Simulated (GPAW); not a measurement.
Crystal: Mg3GaO4.

```
Ga Mg O
1.0
     4.36349    0.00000    0.00000
     0.00000    4.36349    0.00000
     0.00000    0.00000    4.36349
Ga Mg O
1 3 4
Direct
  0.00000 0.00000 0.00000
  0.50000 0.50000 0.00000
  0.50000 0.00000 0.50000
  0.00000 0.50000 0.50000
  0.00000 0.50000 0.00000
  0.00000 0.00000 0.50000
  0.50000 0.50000 0.50000
  0.50000 0.00000 0.00000
```

The cell comes from a database or a generator and needn't be the stable form of this composition.

| Quantity | Value |
| --- | --- |
| Program | GPAW 26.7.0 |
| Task | relaxation of cell and atoms |
| Functional | PBEsol |
| Dispersion | D3(BJ) |
| Potentials or basis | PAW data sets generated in the run's folder for this functional |
| Cutoff | 800 eV |
| Basis | pw |
| k mesh | 5 × 5 × 5 |
| Occupations | fermi-dirac, width 0.05 eV |
| Spin | no spin polarisation |

At the start: pressure -7.7 GPa; volume 10.39 Å³/atom.

Question: How do energy, volume and symmetry change on relaxing?

Answer: Over 4 steps the energy falls by 12.5 meV/atom and the volume is 9.87 Å³/atom (-5.0 %); space group Pm-3m (No. 221, to 0.05 Å).

The path:
```tsv
step	energy change (eV)	largest force (eV/Å)	pressure (GPa)	volume (Å³)
1	0.0000	0.0000	-7.66	83.08
2	-0.0101	0.0000	-7.30	82.86
3	-0.0994	0.0000	0.53	78.70
4	-0.1000	0.0000	-0.03	78.96
```

Final structure:
```
Ga Mg O
1.0
     4.29013    0.00000    0.00000
     0.00000    4.29013    0.00000
     0.00000    0.00000    4.29013
Ga Mg O
1 3 4
Direct
  0.00000 0.00000 0.00000
  0.50000 0.50000 0.00000
  0.50000 0.00000 0.50000
  0.00000 0.50000 0.50000
  0.00000 0.50000 0.00000
  0.00000 0.00000 0.50000
  0.50000 0.50000 0.50000
  0.50000 0.00000 0.00000
```

Caveat: the data sets keep Ga 3d, Li 1s and Be 1s frozen, and some such compounds lay over 1.5 % in volume off other programs; the real-space grid changes only in steps as the cell moves; an odd number of electrons without spin polarisation forces a metal; a magnetic or distorted state may lie lower; pairwise dispersion overbinds metals, which lowers pressure and volume.

The PBEsol+D3(BJ) cell relaxation behind this (8 atoms in its input) took 2 min of wall time on one thread of Arm Neoverse V2. The host was shared, so the time is rough.
